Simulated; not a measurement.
# Na3Cl: a listed cell, distorted in several ways

A set of self-consistent runs on Na3Cl under random distortions, further strains and shifts, swapped elements, other functionals, to map its energy surface near the listed cell.

Program: an electronic-structure code. Level of theory: DFT PBE, scalar-relativistic, plane waves, PAW. These are calculated values, not measurements.

### Step 1. The system as given

The structure is tetragonal, space group P4/mmm (No. 123). Conventional cell: a = 3.486 Å, b = 3.486 Å, c = 9.487 Å, α = 90.00°, β = 90.00°, γ = 90.00°. Na (site symmetry 4/mmm) has 12 Na at 3.49 to 3.95 Å as nearest neighbours. Around Na (site symmetry 4mm) lie 4 Cl at 2.97 Å and 1 Na at 3.31 Å. Cl (site symmetry 4/mmm) has 8 Na at 2.97 Å as nearest neighbours.

Structure file:

```
Na Cl
1.0
     3.48642    0.00000    0.00000
     0.00000    3.48642    0.00000
     0.00000    0.00000    9.48697
Na Cl
3 1
Direct
  0.00000 0.00000 0.50000
  0.50000 0.50000 0.82567
  0.50000 0.50000 0.17433
  0.00000 0.00000 0.00000
```

The structure comes from the Materials Project (structure only).

### Step 2. Random moves and strain, cell strained

Against the listed cell: strain xx, yy, zz, yz, xz, xy = +0.4, -3.2, -2.0, -3.0, -2.9, -2.3 %; atoms moved by 0.25 Å root mean square, at most 0.32 Å.

Input file input.yaml:

```yaml
crystal:
  lattice:
    - [3.4986536714, -0.0796646136, -0.1001647417]
    - [-0.0796646136, 3.3750253476, -0.1045924905]
    - [-0.2725605111, -0.2846089569, 9.2980797523]
  atoms:
    - { symbol: Na, position: [0.0450347819, -0.0518411979, 0.478055153] }
    - { symbol: Na, position: [0.4533245649, 0.5396854495, 0.8213126244] }
    - { symbol: Na, position: [0.499039128, 0.4841068896, 0.205457791] }
    - { symbol: Cl, position: [0.0026015252, 0.0280459905, -0.0048255684] }
basis:
  ecutwfc: 420
kpoints:
  mp_grid: { grid: [10, 12, 4] }
hamiltonian:
  xc: pbe
scf:
  occupations: { method: gaussian, width: 0.1 }
output:
  forces: true
  stress: true
  eigenvalues: true
  populations: true
```

Run with:

```
> dft run input.yaml --threads 1 --pin off --max-ram 1331MiB --backend cpu --events-out ev --progress --plain --runs-dir out
```

What it wrote, shortened:

```text
Warning: RAYON_NUM_THREADS=1 ignored (pool sized by the plan → 1); use --threads N
[...]
Pseudopotentials: kind: paw
Pseudopotential: Na, paw, valence charge 9, recommended cutoff 420 eV (normal), Na.paw
Pseudopotential: Cl, paw, valence charge 7, recommended cutoff 420 eV (normal), Cl.paw
Functional definition: PBE
[...]
Crystal: 4 atoms, lattice volume = 109.532 Å³
Basis set: ecut = 420 eV, 2149 PW (Γ), exchange–correlation on 48×48×128 points (8 copies of the dense FFT grid, shifted against one another)
Bands: 21, of which v1, the nominal top of the filled ones, is band 17 counted from 1 (16 counted from 0)
Symmetry: 1 space group operations
Space group: P1 (ITA 1), of the structure as read, at distance tolerance 4.8e-5 Å
k-points: 244 of 480 (time reversal used)
[...]
SCF iter   1: F=—  HF=-5541.722336 eV  |F-HF|=—  |Δ(HF+E_count)|=         —  Δρ=1.32e-3  dr2=1.96e-2  ethr=1.77e-3  ⟨swp⟩=5.7  Hψ=21840  notcnv=0
[...]
SCF iter  10: F=-5541.715079 eV  HF=-5541.715079 eV  |F-HF|=5.74e-9  |Δ(HF+E_count)|=   9.08e-8  Δρ=3.22e-6  dr2=2.15e-8  ethr=2.94e-10  ⟨swp⟩=5.5  Hψ=20319  notcnv=0
[...]
SCF converged after 10 iterations
Free energy (F): -5541.715079 eV
[...]
E sigma→0 (E₀):  -5541.712432 eV
Entropy (-TS):   -0.005294 eV (-1.323 meV/atom)
Fermi energy:    3.618923 eV
[...]
--- Forces (eV/Å), atoms counted from 1 ---
  atom   1  Na    -0.02300819     0.07851125     0.29749165
  atom   2  Na     0.05822972    -0.05859665     0.12384297
  atom   3  Na     0.01529549    -0.04839531    -0.41312610
  atom   4  Cl    -0.05050917     0.02848081    -0.00833037
[...]
--- Stress (GPa, compression-positive) ---
        1.092982       0.065563       0.208824
        0.065563       2.585372       0.377832
        0.208824       0.377832       0.735655
  P = ⅓ Tr σ = 1.4713 GPa (14.713 kbar)
--- Band table (eV; the first three rows and the last of 244) ---
  k-point 0: bands = ["-49.6879", "-49.6702", "-49.2431", "-21.6029", "-21.5939", "-21.5908", "-21.5796", "-21.5789", "-21.5726", "-21.1724", "-21.1441", "-21.1435", "-13.0047", "-1.9520", "-0.1782", "0.1705", "0.6216", "3.0388", "4.7198", "7.6408", "9.5658"]
[...]
--- Löwdin populations: 4 sites ---
  site symbol       q [e]
     0     Na      8.9511
     1     Na      8.5206
     2     Na      8.6272
     3     Cl      7.7038
  spilling = 0.005803 (of n_electrons = 34.000000)
```

Run time: 71 s. Hardware: 1 thread of an Arm CPU, shared host; peak memory 0.7 GiB.

Site by site:

| atom | Löwdin electrons |
| --- | --- |
| Na1 | 8.95 |
| Na2 | 8.52 |
| Na3 | 8.63 |
| Cl4 | 7.70 |

The Löwdin counts miss 0.20 of the 34 electrons, which the atomic orbitals do not span, so they are no charges.

### Step 3. A distortion of lower symmetry

What differs from the listed cell: strain xx, yy, zz, yz, xz, xy = +2.8, +2.8, -6.2, +0.0, +0.0, +0.0 %; atoms moved by 0.06 Å root mean square, at most 0.07 Å.

Input file input.yaml:

```yaml
crystal:
  lattice:
    - [3.5826065771, 0.0, 0.0]
    - [0.0, 3.5826065771, 0.0]
    - [0.0, 0.0, 8.89488373]
  atoms:
    - { symbol: Na, position: [0.0, 0.0, 0.4938446737] }
    - { symbol: Na, position: [0.5, 0.5, 0.8304051512] }
    - { symbol: Na, position: [0.5, 0.5, 0.1820648741] }
    - { symbol: Cl, position: [0.0, 0.0, -0.006314699] }
basis:
  ecutwfc: 420
kpoints:
  mp_grid: { grid: [10, 10, 4] }
hamiltonian:
  xc: pbe
scf:
  occupations: { method: gaussian, width: 0.1 }
output:
  forces: true
  stress: true
  eigenvalues: true
```

Run with:

```
> dft run input.yaml --threads 1 --pin off --max-ram 1331MiB --backend cpu --events-out ev --progress --plain --runs-dir out
```

What it wrote, shortened:

```text
Warning: RAYON_NUM_THREADS=1 ignored (pool sized by the plan → 1); use --threads N
[...]
[... 4 set-up lines as earlier in the session ...]
[...]
Crystal: 4 atoms, lattice volume = 114.166 Å³
Basis set: ecut = 420 eV, 2201 PW (Γ), exchange–correlation on 48×48×120 points (8 copies of the dense FFT grid, shifted against one another)
Bands: 21, of which v1, the nominal top of the filled ones, is band 17 counted from 1 (16 counted from 0)
Symmetry: 8 space group operations
Space group: P4mm (ITA 99), of the structure as read, at distance tolerance 4.9e-5 Å
k-points: 63 of 400 (time reversal used)
[...]
SCF iter   1: F=—  HF=-5541.816120 eV  |F-HF|=—  |Δ(HF+E_count)|=         —  Δρ=1.44e-3  dr2=2.30e-2  ethr=1.77e-3  ⟨swp⟩=5.7  Hψ=5618  notcnv=0
[...]
SCF iter  10: F=-5541.807903 eV  HF=-5541.807903 eV  |F-HF|=2.17e-9  |Δ(HF+E_count)|=   6.17e-9  Δρ=1.87e-6  dr2=9.58e-9  ethr=2.94e-10  ⟨swp⟩=5.4  Hψ=4696  notcnv=0
[...]
SCF converged after 10 iterations
Free energy (F): -5541.807903 eV
[...]
E sigma→0 (E₀):  -5541.803856 eV
Entropy (-TS):   -0.008093 eV (-2.023 meV/atom)
Fermi energy:    3.662499 eV
[...]
--- Forces (eV/Å), atoms counted from 1 ---
  atom   1  Na     0.00000000     0.00000000     0.06587202
  atom   2  Na    -0.00000000    -0.00000000    -0.28826416
  atom   3  Na     0.00000000     0.00000000     0.17149575
  atom   4  Cl     0.00000000    -0.00000000     0.05090285
[...]
--- Stress (GPa, compression-positive) ---
        0.165566      -0.000000       0.000000
       -0.000000       0.165566      -0.000000
        0.000000      -0.000000       2.040345
  P = ⅓ Tr σ = 0.7905 GPa (7.905 kbar)
--- Band table (eV; the first three rows and the last of 63) ---
[... band rows left out ...]
[...]
```

Run time: 14 s. Hardware: 1 thread of an Arm CPU, shared host; peak memory 0.37 GiB.

### Step 4. Substitution of an element, cell strained: Na → K, first probe

Against the listed cell: K takes all sites of Na, and lengths are scaled by 1.111 as a first guess of the size; strain xx, yy, zz, yz, xz, xy = +3.9, +3.9, +2.4, +0.0, +0.0, +0.0 %; atoms moved by 0.10 Å root mean square, at most 0.14 Å.

Input file input.yaml:

```yaml
crystal:
  lattice:
    - [4.0257884578, 0.0, 0.0]
    - [0.0, 4.0257884578, 0.0]
    - [0.0, 0.0, 10.7965624177]
  atoms:
    - { symbol: K, position: [0.0, 0.0, 0.5] }
    - { symbol: K, position: [0.5, 0.5, 0.840573932] }
    - { symbol: K, position: [0.5, 0.5, 0.159426068] }
    - { symbol: Cl, position: [0.0, 0.0, 0.0] }
basis:
  ecutwfc: 420
kpoints:
  mp_grid: { grid: [4, 4, 2] }
hamiltonian:
  xc: pbe
scf:
  occupations: { method: gaussian, width: 0.1 }
output:
  forces: true
  stress: true
  eigenvalues: true
```

Run with:

```
> dft run input.yaml --threads 1 --pin off --max-ram 1331MiB --backend cpu --events-out ev --progress --plain --runs-dir out
```

What it wrote, shortened:

```text
[...]
SCF converged after 9 iterations
Free energy (F): -5696.280954 eV
[...]
E sigma→0 (E₀):  -5696.275611 eV
Entropy (-TS):   -0.010686 eV (-2.671 meV/atom)
Fermi energy:    4.132657 eV
[...]
--- Forces (eV/Å), atoms counted from 1 ---
  atom   1  K     -0.00000000    -0.00000000     0.00000000
  atom   2  K      0.00000000     0.00000000    -0.11953309
  atom   3  K      0.00000000     0.00000000     0.11953309
  atom   4  Cl    -0.00000000    -0.00000000     0.00000000
[...]
--- Stress (GPa, compression-positive) ---
        0.395296       0.000000       0.000000
        0.000000       0.395296       0.000000
        0.000000       0.000000       1.954056
  P = ⅓ Tr σ = 0.9149 GPa (9.149 kbar)
--- Band table (eV; the first three rows and the last of 12) ---
  k-point 0: bands = ["-28.3282", "-28.2970", "-28.0969", "-12.9896", "-11.8156", "-11.7459", "-11.7459", "-11.7063", "-11.7063", "-11.6997", "-11.5521", "-11.5323", "-11.5323", "-1.4159", "-0.7709", "-0.7709", "1.8749", "3.5894", "4.4247", "6.2749", "6.4202"]
[...]
```

Wall time 4.1 s (1 thread of an Arm CPU, shared host); peak memory 0.35 GiB.

### Step 5. One element swapped, cell strained: Na → K

input.yaml, as its differences from that of step 4:

```diff
@@ -13,3 +13,3 @@
 kpoints:
-  mp_grid: { grid: [4, 4, 2] }
+  mp_grid: { grid: [10, 10, 4] }
 hamiltonian:
@@ -22 +22,2 @@
   eigenvalues: true
+  populations: true
```

Run with:

```
> dft run input.yaml --threads 1 --pin off --max-ram 1331MiB --backend cpu --events-out ev --progress --plain --runs-dir out
```

What it wrote, shortened:

```text
Warning: RAYON_NUM_THREADS=1 ignored (pool sized by the plan → 1); use --threads N
[...]
[... 1 set-up line as earlier in the session ...]
Pseudopotential: K, paw, valence charge 9, recommended cutoff 420 eV (normal), K.paw
[... 2 set-up lines as earlier in the session ...]
[...]
Crystal: 4 atoms, lattice volume = 174.980 Å³
Basis set: ecut = 420 eV, 3445 PW (Γ), exchange–correlation on 54×54×150 points (8 copies of the dense FFT grid, shifted against one another)
Bands: 21, of which v1, the nominal top of the filled ones, is band 17 counted from 1 (16 counted from 0)
Symmetry: 16 space group operations
Space group: P4/mmm (ITA 123), of the structure as read, at distance tolerance 5.6e-5 Å
k-points: 63 of 400
[...]
SCF iter   1: F=—  HF=-5696.313445 eV  |F-HF|=—  |Δ(HF+E_count)|=         —  Δρ=1.87e-3  dr2=5.11e-2  ethr=1.77e-3  ⟨swp⟩=6.8  Hψ=6633  notcnv=0
[...]
SCF converged after 9 iterations
Free energy (F): -5696.297337 eV
[...]
E sigma→0 (E₀):  -5696.294314 eV
Entropy (-TS):   -0.006045 eV (-1.511 meV/atom)
Fermi energy:    4.045341 eV
[...]
--- Forces (eV/Å), atoms counted from 1 ---
  atom   1  K     -0.00000000    -0.00000000     0.00000000
  atom   2  K      0.00000000     0.00000000    -0.16777760
  atom   3  K      0.00000000     0.00000000     0.16777760
  atom   4  Cl    -0.00000000     0.00000000     0.00000000
[...]
--- Stress (GPa, compression-positive) ---
        0.590666       0.000000       0.000000
        0.000000       0.590666       0.000000
        0.000000       0.000000       1.642152
  P = ⅓ Tr σ = 0.9412 GPa (9.412 kbar)
--- Band table (eV; the first three rows and the last of 63) ---
[... band rows left out ...]
[...]
--- Löwdin populations: 4 sites ---
  site symbol       q [e]
     0      K      8.9703
     1      K      8.5388
     2      K      8.5388
     3     Cl      7.7463
  spilling = 0.006057 (of n_electrons = 34.000000)
```

It took 20 s on 1 thread of an Arm CPU, shared host; peak memory 0.45 GiB.

By site:

| atom | Löwdin electrons |
| --- | --- |
| K1 | 8.97 |
| K2 | 8.54 |
| K3 | 8.54 |
| Cl4 | 7.75 |

The Löwdin counts miss 0.21 of the 34 electrons, which the atomic orbitals do not span, so they are no charges.

### Step 6. One element swapped, cell strained: Cl → F, first probe

What differs from the listed cell: F takes all sites of Cl, and lengths are scaled by 0.955 as a first guess of the size; strain xx, yy, zz, yz, xz, xy = +6.0, +6.0, -3.0, +0.0, +0.0, +0.0 %; atoms moved by 0.10 Å root mean square, at most 0.14 Å.

Input file input.yaml:

```yaml
crystal:
  lattice:
    - [3.5288997278, 0.0, 0.0]
    - [0.0, 3.5288997278, 0.0]
    - [0.0, 0.0, 8.7871630346]
  atoms:
    - { symbol: Na, position: [0.0, 0.0, 0.5] }
    - { symbol: Na, position: [0.5, 0.5, 0.810760108] }
    - { symbol: Na, position: [0.5, 0.5, 0.189239892] }
    - { symbol: F, position: [0.0, 0.0, 0.0] }
basis:
  ecutwfc: 420
kpoints:
  mp_grid: { grid: [6, 6, 2] }
hamiltonian:
  xc: pbe
scf:
  occupations: { method: gaussian, width: 0.1 }
output:
  forces: true
  stress: true
  eigenvalues: true
```

Run with:

```
> dft run input.yaml --threads 1 --pin off --max-ram 1331MiB --backend cpu --events-out ev --progress --plain --runs-dir out
```

What it wrote, shortened:

```text
[...]
SCF converged after 8 iterations
Free energy (F): -5268.982691 eV
[...]
E sigma→0 (E₀):  -5268.979371 eV
Entropy (-TS):   -0.006640 eV (-1.660 meV/atom)
Fermi energy:    2.253381 eV
[...]
--- Forces (eV/Å), atoms counted from 1 ---
  atom   1  Na    -0.00000000     0.00000000     0.00000000
  atom   2  Na    -0.00000000     0.00000000     0.64779471
  atom   3  Na    -0.00000000     0.00000000    -0.64779471
  atom   4  F     -0.00000000     0.00000000     0.00000000
[...]
--- Stress (GPa, compression-positive) ---
       -2.668519       0.000000       0.000000
        0.000000      -2.668519       0.000000
        0.000000       0.000000      -1.334971
  P = ⅓ Tr σ = -2.2240 GPa (-22.240 kbar)
--- Band table (eV; the first three rows and the last of 20) ---
  k-point 0: bands = ["-50.9636", "-50.9621", "-50.7055", "-22.8904", "-22.8651", "-22.8651", "-22.8626", "-22.8626", "-22.8622", "-22.6361", "-22.6086", "-22.6086", "-19.9413", "-1.9593", "-1.3081", "-1.3081", "-0.7274", "1.5781", "3.0411", "7.3996", "8.0985"]
[...]
```

Run time: 3.1 s. Hardware: 1 thread of an Arm CPU, shared host; peak memory 0.32 GiB.

### Step 7. Substitution of an element, cell strained: Cl → F

input.yaml, as its differences from that of step 6:

```diff
@@ -13,3 +13,3 @@
 kpoints:
-  mp_grid: { grid: [6, 6, 2] }
+  mp_grid: { grid: [12, 12, 6] }
 hamiltonian:
@@ -22 +22,2 @@
   eigenvalues: true
+  populations: true
```

Run with:

```
> dft run input.yaml --threads 1 --pin off --max-ram 1331MiB --backend cpu --events-out ev --progress --plain --runs-dir out
```

What it wrote, shortened:

```text
Warning: RAYON_NUM_THREADS=1 ignored (pool sized by the plan → 1); use --threads N
[...]
[... 2 set-up lines as earlier in the session ...]
Pseudopotential: F, paw, valence charge 7, recommended cutoff 420 eV (normal), F.paw
[... 1 set-up line as earlier in the session ...]
[...]
Crystal: 4 atoms, lattice volume = 109.428 Å³
Basis set: ecut = 420 eV, 2121 PW (Γ), exchange–correlation on 48×48×120 points (8 copies of the dense FFT grid, shifted against one another)
Bands: 21, of which v1, the nominal top of the filled ones, is band 17 counted from 1 (16 counted from 0)
[... 1 set-up line as earlier in the session ...]
Space group: P4/mmm (ITA 123), of the structure as read, at distance tolerance 4.8e-5 Å
k-points: 112 of 864
[...]
SCF iter   1: F=—  HF=-5269.024591 eV  |F-HF|=—  |Δ(HF+E_count)|=         —  Δρ=3.04e-3  dr2=5.92e-2  ethr=1.77e-3  ⟨swp⟩=5.4  Hψ=9967  notcnv=0
[...]
SCF converged after 9 iterations
Free energy (F): -5269.007475 eV
[...]
E sigma→0 (E₀):  -5269.003991 eV
Entropy (-TS):   -0.006967 eV (-1.742 meV/atom)
Fermi energy:    2.181829 eV
[...]
--- Forces (eV/Å), atoms counted from 1 ---
  atom   1  Na    -0.00000000     0.00000000     0.00000000
  atom   2  Na     0.00000000     0.00000000     0.65920983
  atom   3  Na     0.00000000     0.00000000    -0.65920983
  atom   4  F     -0.00000000     0.00000000     0.00000000
[...]
--- Stress (GPa, compression-positive) ---
       -2.634500       0.000000       0.000000
        0.000000      -2.634500       0.000000
        0.000000       0.000000      -1.461719
  P = ⅓ Tr σ = -2.2436 GPa (-22.436 kbar)
--- Band table (eV; the first three rows and the last of 112) ---
[... band rows left out ...]
[...]
--- Löwdin populations: 4 sites ---
  site symbol       q [e]
     0     Na      8.9508
     1     Na      8.5450
     2     Na      8.5450
     3      F      7.7586
  spilling = 0.005901 (of n_electrons = 34.000000)
```

Run time: 17 s. Hardware: 1 thread of an Arm CPU, shared host; peak memory 0.44 GiB.

Site by site:

| atom | Löwdin electrons |
| --- | --- |
| Na1 | 8.95 |
| Na2 | 8.55 |
| Na3 | 8.55 |
| F4 | 7.76 |

The Löwdin counts miss 0.20 of the 34 electrons, which the atomic orbitals do not span, so they are no charges.

### Step 8. Functional and cell changed: r2SCAN

Against the listed cell: strain xx, yy, zz, yz, xz, xy = +1.5, +1.5, +7.5, +0.0, +0.0, +0.0 %; atoms moved by 0.15 Å root mean square, at most 0.21 Å.

Input file input.yaml:

```yaml
crystal:
  lattice:
    - [3.5393750144, 0.0, 0.0]
    - [0.0, 3.5393750144, 0.0]
    - [0.0, 0.0, 10.2002901456]
  atoms:
    - { symbol: Na, position: [0.0, 0.0, 0.5] }
    - { symbol: Na, position: [0.5, 0.5, 0.8480273881] }
    - { symbol: Na, position: [0.5, 0.5, 0.1519726119] }
    - { symbol: Cl, position: [0.0, 0.0, 0.0] }
basis:
  ecutwfc: 500
kpoints:
  mp_grid: { grid: [12, 12, 6] }
hamiltonian:
  xc: r2scan
scf:
  occupations: { method: gaussian, width: 0.1 }
output:
  forces: true
  stress: true
  eigenvalues: true
```

Run with:

```
> dft run input.yaml --threads 1 --pin off --max-ram 1331MiB --backend cpu --events-out ev --progress --plain --runs-dir out
```

What it wrote, shortened:

```text
Warning: RAYON_NUM_THREADS=1 ignored (pool sized by the plan → 1); use --threads N
[...]
[... 1 set-up line as earlier in the session ...]
Pseudopotential: Na, paw, valence charge 9, recommended cutoff 500 eV (meta_gga), Na.paw
Pseudopotential: Cl, paw, valence charge 7, recommended cutoff 500 eV (meta_gga), Cl.paw
Functional definition: r2SCAN
[...]
Crystal: 4 atoms, lattice volume = 127.781 Å³
Basis set: ecut = 500 eV, 3277 PW (Γ), exchange–correlation on 108×108×300 points (64 copies of the dense FFT grid, shifted against one another)
Bands: 21, of which v1, the nominal top of the filled ones, is band 17 counted from 1 (16 counted from 0)
[... 1 set-up line as earlier in the session ...]
Space group: P4/mmm (ITA 123), of the structure as read, at distance tolerance 5.0e-5 Å
k-points: 112 of 864
[...]
the search or the solves at the SCF's close seem to have found levels that the self-consistency loop had missed (the run counts 1). By its estimate they hold under 1e-12 electrons; where the run keeps them, the occupations were computed again with them
[...]
SCF converged after 10 iterations
Free energy (F): -5552.892076 eV
[...]
E sigma→0 (E₀):  -5552.889820 eV
Entropy (-TS):   -0.004512 eV (-1.128 meV/atom)
Fermi energy:    3.128134 eV
[...]
--- Forces (eV/Å), atoms counted from 1 ---
  atom   1  Na     0.00000000     0.00000000     0.00000000
  atom   2  Na     0.00000000     0.00000000    -0.44499409
  atom   3  Na     0.00000000     0.00000000     0.44499409
  atom   4  Cl    -0.00000000     0.00000000     0.00000000
[...]
--- Stress (GPa, compression-positive) ---
       -0.206160       0.000000       0.000000
        0.000000      -0.206160       0.000000
        0.000000       0.000000      -0.281243
  P = ⅓ Tr σ = -0.2312 GPa (-2.312 kbar)
--- Band table (eV; the first three rows and the last of 112) ---
[... band rows left out ...]
[...]
```

Run time: 57 s. Hardware: 1 thread of an Arm CPU, shared host; peak memory 0.74 GiB.

### Step 9. Summary of results

| step | case | energy (meV/atom) | pressure (GPa) | largest force (eV/Å) | gap on the mesh (eV) |
| --- | --- | --- | --- | --- | --- |
| 2 | random moves and strain, cell strained | +0.0 | 1.5 | 0.42 | 0.00 |
| 3 | a distortion of lower symmetry | -22.9* | 0.8 | 0.29 | 0.00 |
| 5 | one element swapped, cell strained: Na → K | n/a | 0.9 | 0.17 | 0.00 |
| 7 | substitution of an element, cell strained: Cl → F | n/a | -2.2 | 0.66 | 0.00 |
| 8 | functional and cell changed: r2SCAN | n/a | -0.2 | 0.44 | 0.00 |

Energies are counted from step 2, with the smearing taken to zero; a star marks another k mesh, which can shift energies by itself, so starred rows don't rank against the others. Other atoms or functionals have another zero of energy (n/a). A gap of 0.00 means none on the mesh at this level.

In words: Among the distorted cells of the listed formula and level the largest force, 0.42 eV/Å, acts on Na3 in step 2. The distorted cells of the listed formula and level show no gap on the mesh. The final runs have no spin polarisation, so no magnetic state was tried and one may lie lower.
